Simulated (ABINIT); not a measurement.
Crystal: MoRh.

```
Rh Mo
1.0
     2.79543    0.00000    0.00000
    -1.39772    2.42092    0.00000
     0.00000    0.00000    4.43737
Rh Mo
1 1
Direct
  0.33333 0.66667 0.00000
  0.00000 0.00000 0.50000
```

The cell comes from a database or a generator and needn't be the stable form of this composition.

```yaml
Program: ABINIT 10.8.3 (patched build)
Task: relaxation of cell and atoms
Functional: LDA
Potentials_or_basis: JTH PAW LDA v2.0
Cutoff: 435 eV
k_mesh: 11 × 11 × 6
Occupations: fermi-dirac, width 0.05 eV
Spin: no spin polarisation
```

At the start: pressure -17.5 GPa; volume 15.01 Å³/atom.

Q: How do energy, volume and symmetry change on relaxing?

A: Over 6 steps the energy falls by 56.5 meV/atom and the volume is 14.05 Å³/atom (-6.5 %); space group P-6m2 (No. 187, to 0.05 Å).

Step by step:
```csv
step,energy change (eV),largest force (eV/Å),pressure (GPa),volume (Å³)
1,0.0000,0.0000,-17.51,30.03
2,-0.1082,0.0000,-3.70,28.45
3,-0.1127,0.0000,0.39,28.06
4,-0.1129,0.0000,0.09,28.08
5,-0.1130,0.0000,-0.05,28.09
6,-0.1130,0.0000,-0.01,28.09
```

Final structure:
```xyz
2
Lattice="2.7283 0.0000 0.0000 -1.3642 2.3628 0.0000 0.0000 0.0000 4.3576" Properties=species:S:1:pos:R:3 pbc="T T T"
Rh    0.0000    1.5752    0.0000
Mo    0.0000    0.0000    2.1788
```

Timing: the LDA cell relaxation behind this (2 atoms in its input) needed 3.2 min on one thread of Arm Neoverse V1. The command was `abinit run.abi > log 2>&1`. The host was shared with other jobs, which can slow a run.
